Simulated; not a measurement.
# Ge2HF (triplet): PBE, r2SCAN, PBE0, B3LYP, r2SCANh, wB97M-V over vertical spin and charge gaps, cc-pVDZ

How well do these functionals follow the top wave-function level for Ge2HF (triplet) over vertical spin and charge gaps?

The runs use an electronic-structure code, Gaussian basis; cc-pVDZ, all electrons in the functionals.

To be run: PBE, r2SCAN, PBE0, B3LYP, r2SCANh, wB97M-V, at charge 0, triplet; charge 0, singlet; charge 0, quintet; charge 1, doublet; charge 1, quartet (not every functional at every point).

5 further runs of the same task are left out: 1 for a known fault of the program, 4 set aside as unsound or not needed. Runs told in other sessions of the task aren't counted.

## (1) What is computed

The geometry is a PBE0/def2-TZVP stationary point (not a proven minimum). No spin-orbit coupling is included. The filled d shell of Ge may be among the frozen orbitals whatever the setting's name suggests.

4 atoms, charge 0, spin multiplicity 3.

Atoms are counted from 1 here; the program's logs count them from 0.

Bond lengths: F1–Ge2 1.748 Å, Ge2–Ge3 2.390 Å, Ge2–H4 1.555 Å. Angles: F1–Ge2–Ge3 123.9°, F1–Ge2–H4 99.7°, Ge3–Ge2–H4 136.4°.

No dispersion term is added; wB97M-V holds VV10 nonlocal correlation. B3LYP takes the VWN-RPA correlation.

The geometry shown and the zero of energy belong to the point charge 0, triplet. The yardstick, UCCSDT(Q), and other wave-function levels (R restricted, U unrestricted, valence and pair active spaces) come from earlier runs.

## (2) PBE, charge 0, triplet

File in.yaml:

```yaml
crystal:
  periodic: [false, false, false]
  atoms:
    - {symbol: F, position_ang: [0.000000, -0.916623, 2.112055]}
    - {symbol: Ge, position_ang: [0.000000, 0.329446, 0.886053]}
    - {symbol: Ge, position_ang: [0.000000, -0.111789, -1.463364]}
    - {symbol: H, position_ang: [0.000000, 1.591075, 1.795915]}
basis:
  gaussian: {orbitals: cc-pVDZ}
magnetization: {spin_polarized: true, initial_magnetization: 2}
hamiltonian: {xc: {name: PBE}}
output: {orbitals: {seedname: orbitals}}
```

Started as:

```sh
> dft run in.yaml --threads 1 --pin off --events-out ev --progress --plain --max-ram 4096MiB --backend cpu
```

What it wrote, shortened:

```text
Functional definition: PBE
  name "PBE"
  cite "Perdew, Burke & Ernzerhof, Phys. Rev. Lett. 77, 3865 (1996) doi:10.1103/PhysRevLett.77.3865"
  parent pbe
[...]
944 factors; their error is unknown
[...]
mean field -115747.62757019 eV, -4253.6468566445 hartree, gradient 3.7e-6 eV, S^2 2.003251; 0 other end points of the search recorded, 0 dependent functions left out
reference -115747.62760286 eV, -4253.6468578453 hartree; 38, 36 occupied and 35, 37 virtual orbitals, 944 factors
Total energy: -115747.62760286 eV, -4253.6468578453 hartree
```

Wall time 1.9 s (1 thread of AMD EPYC 7R13, shared host).

From the report: ⟨S²⟩ of the determinant 2.003 (pure triplet: 2.00).

## (3) PBE, charge 0, singlet

in.yaml, as its differences from that of step 2:

```diff
@@ -9,3 +9,3 @@
   gaussian: {orbitals: cc-pVDZ}
-magnetization: {spin_polarized: true, initial_magnetization: 2}
+magnetization: {spin_polarized: true, initial_magnetization: 0}
 hamiltonian: {xc: {name: PBE}}
```

Launched as before.

What it wrote, shortened:

```text
Functional definition: PBE
  name "PBE"
  cite "Perdew, Burke & Ernzerhof, Phys. Rev. Lett. 77, 3865 (1996) doi:10.1103/PhysRevLett.77.3865"
  parent pbe
[...]
944 factors; their error is unknown
[...]
mean field -115747.59379584 eV, -4253.6456154602 hartree, gradient 1.7e-5 eV, S^2 0.680000; 12 other end points of the search recorded, 0 dependent functions left out
reference -115747.59382594 eV, -4253.6456165663 hartree; 37, 37 occupied and 36, 36 virtual orbitals, 944 factors
Total energy: -115747.59382594 eV, -4253.6456165663 hartree
```

Run time: 13 s. Hardware: 1 thread of AMD EPYC 7R13, shared host.

From the report: ⟨S²⟩ of the determinant 0.680 (pure singlet: 0.00). The determinant of PBE (⟨S²⟩ 0.68) is far from a pure spin state, so its energy mixes those of several spin states; that is harmless only where they are near-degenerate.

From charge 0, triplet: +3.3 kJ/mol.

## (4) PBE, charge 0, quintet

in.yaml, as its differences from that of step 3:

```diff
@@ -9,3 +9,3 @@
   gaussian: {orbitals: cc-pVDZ}
-magnetization: {spin_polarized: true, initial_magnetization: 0}
+magnetization: {spin_polarized: true, initial_magnetization: 4}
 hamiltonian: {xc: {name: PBE}}
```

Launched as before.

What it wrote, shortened:

```text
Functional definition: PBE
  name "PBE"
  cite "Perdew, Burke & Ernzerhof, Phys. Rev. Lett. 77, 3865 (1996) doi:10.1103/PhysRevLett.77.3865"
  parent pbe
[...]
944 factors; their error is unknown
[...]
mean field -115744.28137724 eV, -4253.5238863218 hartree, gradient 6.6e-5 eV, S^2 6.002209; 3 other end points of the search recorded, 0 dependent functions left out
reference -115744.28141166 eV, -4253.5238875869 hartree; 39, 35 occupied and 34, 38 virtual orbitals, 944 factors
Total energy: -115744.28141166 eV, -4253.5238875869 hartree
```

Run time: 4.5 s. Hardware: 1 thread of AMD EPYC 7R13, shared host.

From the report: ⟨S²⟩ of the determinant 6.002 (pure quintet: 6.00).

From charge 0, triplet: +322.9 kJ/mol.

## (5) PBE, charge 1, doublet

in.yaml, as its differences from that of step 4:

```diff
@@ -9,3 +9,4 @@
   gaussian: {orbitals: cc-pVDZ}
-magnetization: {spin_polarized: true, initial_magnetization: 4}
+total_charge: 1
+magnetization: {spin_polarized: true, initial_magnetization: 1}
 hamiltonian: {xc: {name: PBE}}
```

Same command.

What it wrote, shortened:

```text
Functional definition: PBE
  name "PBE"
  cite "Perdew, Burke & Ernzerhof, Phys. Rev. Lett. 77, 3865 (1996) doi:10.1103/PhysRevLett.77.3865"
  parent pbe
[...]
944 factors; their error is unknown
[...]
mean field -115739.89184198 eV, -4253.3625738763 hartree, gradient 2.2e-5 eV, S^2 0.751884; 8 other end points of the search recorded, 0 dependent functions left out
reference -115739.89187281 eV, -4253.3625750093 hartree; 37, 36 occupied and 36, 37 virtual orbitals, 944 factors
Total energy: -115739.89187281 eV, -4253.3625750093 hartree
```

Wall time 9 s (1 thread of AMD EPYC 7R13, shared host).

From the report: ⟨S²⟩ of the determinant 0.752 (pure doublet: 0.75).

From charge 0, triplet: +746.4 kJ/mol.

## (6) PBE, charge 1, quartet

in.yaml, as its differences from that of step 5:

```diff
@@ -10,3 +10,3 @@
 total_charge: 1
-magnetization: {spin_polarized: true, initial_magnetization: 1}
+magnetization: {spin_polarized: true, initial_magnetization: 3}
 hamiltonian: {xc: {name: PBE}}
```

The command is unchanged.

What it wrote, shortened:

```text
Functional definition: PBE
  name "PBE"
  cite "Perdew, Burke & Ernzerhof, Phys. Rev. Lett. 77, 3865 (1996) doi:10.1103/PhysRevLett.77.3865"
  parent pbe
[...]
944 factors; their error is unknown
[...]
mean field -115738.13071406 eV, -4253.2978536191 hartree, gradient 1.3e-5 eV, S^2 3.752225; 3 other end points of the search recorded, 0 dependent functions left out
reference -115738.13074700 eV, -4253.2978548296 hartree; 38, 35 occupied and 35, 38 virtual orbitals, 944 factors
Total energy: -115738.13074700 eV, -4253.2978548296 hartree
```

Run time: 3.8 s. Hardware: 1 thread of AMD EPYC 7R13, shared host.

From the report: ⟨S²⟩ of the determinant 3.752 (pure quartet: 3.75).

From charge 0, triplet: +916.3 kJ/mol.

## (7) r2SCAN, charge 0, triplet

in.yaml, as its differences from that of step 6:

```diff
@@ -9,5 +9,3 @@
   gaussian: {orbitals: cc-pVDZ}
-total_charge: 1
-magnetization: {spin_polarized: true, initial_magnetization: 3}
-hamiltonian: {xc: {name: PBE}}
-output: {orbitals: {seedname: orbitals}}
+magnetization: {spin_polarized: true, initial_magnetization: 2}
+hamiltonian: {xc: {name: r2SCAN}}
```

Launched as before.

What it wrote, shortened:

```text
Functional definition: r2SCAN
  name "r2SCAN"
  cite "Furness, Kaplan, Ning, Perdew & Sun, J. Phys. Chem. Lett. 11, 8208 (2020) doi:10.1021/acs.jpclett.0c02405"
  cite "Furness, Kaplan, Ning, Perdew & Sun, J. Phys. Chem. Lett. 11, 9248 (2020) doi:10.1021/acs.jpclett.0c03077"
  parent r2scan
[...]
944 factors; their error is unknown
[...]
mean field -115765.50516632 eV, -4254.3038461847 hartree, gradient 5.8e-5 eV, S^2 2.008502; 0 other end points of the search recorded, 0 dependent functions left out
reference -115765.50517701 eV, -4254.3038465774 hartree; 38, 36 occupied and 35, 37 virtual orbitals, 944 factors
Total energy: -115765.50517701 eV, -4254.3038465774 hartree
```

Wall time 5 s (1 thread of AMD EPYC 7R13, shared host).

From the report: ⟨S²⟩ of the determinant 2.009 (pure triplet: 2.00).

## (8) r2SCAN, charge 0, singlet

in.yaml, as its differences from that of step 7:

```diff
@@ -9,3 +9,4 @@
   gaussian: {orbitals: cc-pVDZ}
-magnetization: {spin_polarized: true, initial_magnetization: 2}
+magnetization: {spin_polarized: true, initial_magnetization: 0}
 hamiltonian: {xc: {name: r2SCAN}}
+output: {forces: true}
```

Launched as before.

What it wrote:

```text
Functional definition: r2SCAN
  name "r2SCAN"
  cite "Furness, Kaplan, Ning, Perdew & Sun, J. Phys. Chem. Lett. 11, 8208 (2020) doi:10.1021/acs.jpclett.0c02405"
  cite "Furness, Kaplan, Ning, Perdew & Sun, J. Phys. Chem. Lett. 11, 9248 (2020) doi:10.1021/acs.jpclett.0c03077"
  parent r2scan
  parameter k0 = 0.174
  parameter k1 = 0.065
  parameter a1 = 4.9479
  exchange = r2scan_x(k0 = k0, k1 = k1, a1 = a1)
  correlation = r2scan_c
944 factors; their error is unknown
mean field evaluation 1: about -115763.2244 eV, gradient 2.3e1 eV
mean field evaluation 2: about -115660.6547 eV, gradient 1.3e2 eV
mean field evaluation 4: about -115764.5466 eV, gradient 8.0e0 eV
mean field evaluation 8: about -115765.2003 eV, gradient 1.1e-1 eV
mean field evaluation 16: about -115765.1850 eV, gradient 6.8e-6 eV
mean field evaluation 32: about -115765.4487 eV, gradient 1.1e-5 eV
mean field evaluation 64: about -115765.0694 eV, gradient 5.0e0 eV
mean field evaluation 96: about -115765.4163 eV, gradient 7.6e-1 eV
mean field -115765.44871827 eV, -4254.3017717569 hartree, gradient 8.2e-7 eV, S^2 0.785858; 13 other end points of the search recorded, 0 dependent functions left out
the calculation of the forces begins
reference -115765.44872852 eV, -4254.3017721336 hartree; 37, 37 occupied and 36, 36 virtual orbitals, 944 factors
Total energy: -115765.44872852 eV, -4254.3017721336 hartree
Atom 0 at     0.000000    -0.916623     2.112055 Å, force    -0.000000    -0.516331     0.369719 eV/Å
Atom 1 at     0.000000     0.329446     0.886053 Å, force     0.000000     0.397491    -0.601707 eV/Å
Atom 2 at     0.000000    -0.111789    -1.463364 Å, force    -0.000000     0.048963     0.303293 eV/Å
Atom 3 at     0.000000     1.591075     1.795915 Å, force     0.000000     0.069877    -0.071305 eV/Å
Dipole moment:     0.000000     0.276031    -0.191760 e Å
```

It took 47 s on 1 thread of AMD EPYC 7R13, shared host; peak memory 0.25 GiB.

From the report: ⟨S²⟩ of the determinant 0.786 (pure singlet: 0.00). The determinant of r2SCAN (⟨S²⟩ 0.79) is far from a pure spin state, so its energy mixes those of several spin states; that is harmless only where they are near-degenerate.

From charge 0, triplet: +5.4 kJ/mol.

## (9) r2SCAN, charge 0, quintet

in.yaml, as its differences from that of step 8:

```diff
@@ -9,3 +9,3 @@
   gaussian: {orbitals: cc-pVDZ}
-magnetization: {spin_polarized: true, initial_magnetization: 0}
+magnetization: {spin_polarized: true, initial_magnetization: 4}
 hamiltonian: {xc: {name: r2SCAN}}
```

Same command.

What it wrote:

```text
Functional definition: r2SCAN
  name "r2SCAN"
  cite "Furness, Kaplan, Ning, Perdew & Sun, J. Phys. Chem. Lett. 11, 8208 (2020) doi:10.1021/acs.jpclett.0c02405"
  cite "Furness, Kaplan, Ning, Perdew & Sun, J. Phys. Chem. Lett. 11, 9248 (2020) doi:10.1021/acs.jpclett.0c03077"
  parent r2scan
  parameter k0 = 0.174
  parameter k1 = 0.065
  parameter a1 = 4.9479
  exchange = r2scan_x(k0 = k0, k1 = k1, a1 = a1)
  correlation = r2scan_c
944 factors; their error is unknown
mean field evaluation 1: about -115760.8717 eV, gradient 2.0e1 eV
mean field evaluation 2: about -115737.3118 eV, gradient 7.5e1 eV
mean field evaluation 4: about -115762.3214 eV, gradient 1.5e0 eV
mean field evaluation 8: about -115762.3443 eV, gradient 1.2e-1 eV
mean field evaluation 16: about -115762.3291 eV, gradient 9.2e-5 eV
mean field -115762.32908751 eV, -4254.1871274412 hartree, gradient 2.8e-5 eV, S^2 6.006439; 0 other end points of the search recorded, 0 dependent functions left out
the calculation of the forces begins
reference -115762.32909872 eV, -4254.1871278530 hartree; 39, 35 occupied and 34, 38 virtual orbitals, 944 factors
Total energy: -115762.32909872 eV, -4254.1871278530 hartree
Atom 0 at     0.000000    -0.916623     2.112055 Å, force    -0.000000    -0.817817     0.131504 eV/Å
Atom 1 at     0.000000     0.329446     0.886053 Å, force     0.000000     1.052869     1.259375 eV/Å
Atom 2 at     0.000000    -0.111789    -1.463364 Å, force    -0.000000    -0.217064    -0.827783 eV/Å
Atom 3 at     0.000000     1.591075     1.795915 Å, force    -0.000000    -0.017988    -0.563097 eV/Å
Dipole moment:    -0.000000     0.292579    -0.296233 e Å
```

Wall time 6.5 s (1 thread of AMD EPYC 7R13, shared host).

From the report: ⟨S²⟩ of the determinant 6.006 (pure quintet: 6.00).

From charge 0, triplet: +306.4 kJ/mol.

## (10) r2SCAN, charge 1, doublet

in.yaml, as its differences from that of step 9:

```diff
@@ -9,4 +9,4 @@
   gaussian: {orbitals: cc-pVDZ}
-magnetization: {spin_polarized: true, initial_magnetization: 4}
+total_charge: 1
+magnetization: {spin_polarized: true, initial_magnetization: 1}
 hamiltonian: {xc: {name: r2SCAN}}
-output: {forces: true}
```

Same command.

What it wrote, shortened:

```text
Functional definition: r2SCAN
  name "r2SCAN"
  cite "Furness, Kaplan, Ning, Perdew & Sun, J. Phys. Chem. Lett. 11, 8208 (2020) doi:10.1021/acs.jpclett.0c02405"
  cite "Furness, Kaplan, Ning, Perdew & Sun, J. Phys. Chem. Lett. 11, 9248 (2020) doi:10.1021/acs.jpclett.0c03077"
  parent r2scan
[...]
944 factors; their error is unknown
[...]
mean field -115757.54979679 eV, -4254.0114917465 hartree, gradient 2.5e-6 eV, S^2 0.754666; 6 other end points of the search recorded, 0 dependent functions left out
reference -115757.54980761 eV, -4254.0114921442 hartree; 37, 36 occupied and 36, 37 virtual orbitals, 944 factors
Total energy: -115757.54980761 eV, -4254.0114921442 hartree
```

Wall time 15 s (1 thread of AMD EPYC 7R13, shared host).

From the report: ⟨S²⟩ of the determinant 0.755 (pure doublet: 0.75).

From charge 0, triplet: +767.6 kJ/mol.

## (11) r2SCAN, charge 1, quartet

in.yaml, as its differences from that of step 10:

```diff
@@ -10,3 +10,4 @@
 total_charge: 1
-magnetization: {spin_polarized: true, initial_magnetization: 1}
+magnetization: {spin_polarized: true, initial_magnetization: 3}
 hamiltonian: {xc: {name: r2SCAN}}
+output: {forces: true}
```

Same command.

What it wrote:

```text
Functional definition: r2SCAN
  name "r2SCAN"
  cite "Furness, Kaplan, Ning, Perdew & Sun, J. Phys. Chem. Lett. 11, 8208 (2020) doi:10.1021/acs.jpclett.0c02405"
  cite "Furness, Kaplan, Ning, Perdew & Sun, J. Phys. Chem. Lett. 11, 9248 (2020) doi:10.1021/acs.jpclett.0c03077"
  parent r2scan
  parameter k0 = 0.174
  parameter k1 = 0.065
  parameter a1 = 4.9479
  exchange = r2scan_x(k0 = k0, k1 = k1, a1 = a1)
  correlation = r2scan_c
944 factors; their error is unknown
mean field evaluation 1: about -115740.9236 eV, gradient 5.9e1 eV
mean field evaluation 2: about -115392.3820 eV, gradient 1.6e2 eV
mean field evaluation 4: about -115754.8217 eV, gradient 1.2e1 eV
mean field evaluation 8: about -115755.9029 eV, gradient 1.6e-1 eV
mean field evaluation 16: about -115755.8951 eV, gradient 1.0e-3 eV
mean field -115755.89505903 eV, -4253.9506812556 hartree, gradient 7.7e-5 eV, S^2 3.756399; 0 other end points of the search recorded, 0 dependent functions left out
the calculation of the forces begins
reference -115755.89507027 eV, -4253.9506816688 hartree; 38, 35 occupied and 35, 38 virtual orbitals, 944 factors
Total energy: -115755.89507027 eV, -4253.9506816688 hartree
Atom 0 at     0.000000    -0.916623     2.112055 Å, force    -0.000000     0.101414    -0.671292 eV/Å
Atom 1 at     0.000000     0.329446     0.886053 Å, force     0.000000    -0.336653     0.665350 eV/Å
Atom 2 at     0.000000    -0.111789    -1.463364 Å, force    -0.000000     0.032177     0.358502 eV/Å
Atom 3 at     0.000000     1.591075     1.795915 Å, force    -0.000000     0.203061    -0.352559 eV/Å
Dipole moment:     0.000000     0.444297    -0.405287 e Å
```

Wall time 6 s (1 thread of AMD EPYC 7R13, shared host).

From the report: ⟨S²⟩ of the determinant 3.756 (pure quartet: 3.75).

From charge 0, triplet: +927.2 kJ/mol.

## (12) PBE0, charge 0, triplet

in.yaml, as its differences from that of step 11:

```diff
@@ -9,5 +9,4 @@
   gaussian: {orbitals: cc-pVDZ}
-total_charge: 1
-magnetization: {spin_polarized: true, initial_magnetization: 3}
-hamiltonian: {xc: {name: r2SCAN}}
-output: {forces: true}
+magnetization: {spin_polarized: true, initial_magnetization: 2}
+hamiltonian: {xc: {name: PBE0}}
+output: {orbitals: {seedname: orbitals}}
```

The command is unchanged.

What it wrote, shortened:

```text
Functional definition: PBE0
  name "PBE0"
  cite "Adamo & Barone, J. Chem. Phys. 110, 6158 (1999) doi:10.1063/1.478522"
  cite "Perdew, Burke & Ernzerhof, Phys. Rev. Lett. 77, 3865 (1996) doi:10.1103/PhysRevLett.77.3865"
  parent pbe
[...]
830 factors; integrals over basis functions are off by at most 1.2e-3 eV
[...]
mean field -115750.38905653 eV, -4253.7483393958 hartree, gradient 6.9e-5 eV, S^2 2.004813; 0 other end points of the search recorded, 0 dependent functions left out
reference -115750.38908094 eV, -4253.7483402929 hartree; 38, 36 occupied and 35, 37 virtual orbitals, 830 factors
Total energy: -115750.38908094 eV, -4253.7483402929 hartree
```

It took 3.7 s on 1 thread of AMD EPYC 7R13, shared host; peak memory 0.26 GiB.

From the report: ⟨S²⟩ of the determinant 2.005 (pure triplet: 2.00).

## (13) PBE0, charge 0, singlet

in.yaml, as its differences from that of step 12:

```diff
@@ -9,4 +9,4 @@
   gaussian: {orbitals: cc-pVDZ}
-magnetization: {spin_polarized: true, initial_magnetization: 2}
+magnetization: {spin_polarized: true, initial_magnetization: 0}
 hamiltonian: {xc: {name: PBE0}}
-output: {orbitals: {seedname: orbitals}}
+output: {forces: true, orbitals: {seedname: orbitals}}
```

The command is unchanged.

What it wrote:

```text
Functional definition: PBE0
  name "PBE0"
  cite "Adamo & Barone, J. Chem. Phys. 110, 6158 (1999) doi:10.1063/1.478522"
  cite "Perdew, Burke & Ernzerhof, Phys. Rev. Lett. 77, 3865 (1996) doi:10.1103/PhysRevLett.77.3865"
  parent pbe
  parameter a = 0.25
  parameter kappa = 0.804
  parameter beta = 0.06672455060314922
  exchange = (1 - a)*pbe_x(kappa = kappa, mu = beta*pi^2/3) + a*exact_x
  correlation = pbe_c(beta = beta)
830 factors; integrals over basis functions are off by at most 1.2e-3 eV
mean field evaluation 1: about -115748.1895 eV, gradient 2.2e1 eV
mean field evaluation 2: about -115738.0914 eV, gradient 5.6e1 eV
mean field evaluation 4: about -115750.1127 eV, gradient 1.1e0 eV
mean field evaluation 8: about -115750.1388 eV, gradient 2.3e-2 eV
mean field evaluation 16: about -115750.1388 eV, gradient 4.9e-5 eV
mean field evaluation 32: about -115750.2963 eV, gradient 3.0e-7 eV
mean field evaluation 64: about -115750.1388 eV, gradient 2.3e-6 eV
mean field evaluation 96: about -115750.2897 eV, gradient 2.4e-1 eV
mean field -115750.29628376 eV, -4253.7449300595 hartree, gradient 3.0e-7 eV, S^2 0.705623; 10 other end points of the search recorded, 0 dependent functions left out
the calculation of the forces begins
reference -115750.29630629 eV, -4253.7449308875 hartree; 37, 37 occupied and 36, 36 virtual orbitals, 830 factors
Total energy: -115750.29630629 eV, -4253.7449308875 hartree
Atom 0 at     0.000000    -0.916623     2.112055 Å, force    -0.000000    -0.477348     0.307383 eV/Å
Atom 1 at     0.000000     0.329446     0.886053 Å, force     0.000000     0.336218    -0.578873 eV/Å
Atom 2 at     0.000000    -0.111789    -1.463364 Å, force    -0.000000     0.062246     0.363621 eV/Å
Atom 3 at     0.000000     1.591075     1.795915 Å, force    -0.000000     0.078884    -0.092132 eV/Å
Dipole moment:     0.000000     0.289262    -0.227395 e Å
```

Wall time 27 s (1 thread of AMD EPYC 7R13, shared host); peak memory 0.28 GiB.

From the report: ⟨S²⟩ of the determinant 0.706 (pure singlet: 0.00). The determinant of PBE0 (⟨S²⟩ 0.71) is far from a pure spin state, so its energy mixes those of several spin states; that is harmless only where they are near-degenerate.

From charge 0, triplet: +9.0 kJ/mol.

## (14) PBE0, charge 0, quintet

in.yaml, as its differences from that of step 13:

```diff
@@ -9,3 +9,3 @@
   gaussian: {orbitals: cc-pVDZ}
-magnetization: {spin_polarized: true, initial_magnetization: 0}
+magnetization: {spin_polarized: true, initial_magnetization: 4}
 hamiltonian: {xc: {name: PBE0}}
```

Launched as before.

What it wrote:

```text
Functional definition: PBE0
  name "PBE0"
  cite "Adamo & Barone, J. Chem. Phys. 110, 6158 (1999) doi:10.1063/1.478522"
  cite "Perdew, Burke & Ernzerhof, Phys. Rev. Lett. 77, 3865 (1996) doi:10.1103/PhysRevLett.77.3865"
  parent pbe
  parameter a = 0.25
  parameter kappa = 0.804
  parameter beta = 0.06672455060314922
  exchange = (1 - a)*pbe_x(kappa = kappa, mu = beta*pi^2/3) + a*exact_x
  correlation = pbe_c(beta = beta)
830 factors; integrals over basis functions are off by at most 1.2e-3 eV
mean field evaluation 1: about -115745.6509 eV, gradient 2.0e1 eV
mean field evaluation 2: about -115737.8560 eV, gradient 5.0e1 eV
mean field evaluation 4: about -115747.1231 eV, gradient 7.9e-1 eV
mean field evaluation 8: about -115747.1529 eV, gradient 2.3e-1 eV
mean field evaluation 16: about -115747.1536 eV, gradient 7.8e-4 eV
mean field -115747.15355986 eV, -4253.6294370862 hartree, gradient 6.8e-5 eV, S^2 6.004421; 1 other end points of the search recorded, 0 dependent functions left out
the calculation of the forces begins
reference -115747.15358573 eV, -4253.6294380369 hartree; 39, 35 occupied and 34, 38 virtual orbitals, 830 factors
Total energy: -115747.15358573 eV, -4253.6294380369 hartree
Atom 0 at     0.000000    -0.916623     2.112055 Å, force    -0.000000    -0.751894     0.049929 eV/Å
Atom 1 at     0.000000     0.329446     0.886053 Å, force     0.000000     0.955230     1.400796 eV/Å
Atom 2 at     0.000000    -0.111789    -1.463364 Å, force    -0.000000    -0.222071    -0.886418 eV/Å
Atom 3 at     0.000000     1.591075     1.795915 Å, force    -0.000000     0.018735    -0.564307 eV/Å
Dipole moment:    -0.000000     0.307295    -0.312689 e Å
```

It took 4.9 s on 1 thread of AMD EPYC 7R13, shared host; peak memory 0.26 GiB.

From the report: ⟨S²⟩ of the determinant 6.004 (pure quintet: 6.00).

From charge 0, triplet: +312.2 kJ/mol.

[end of part 1 of 3]
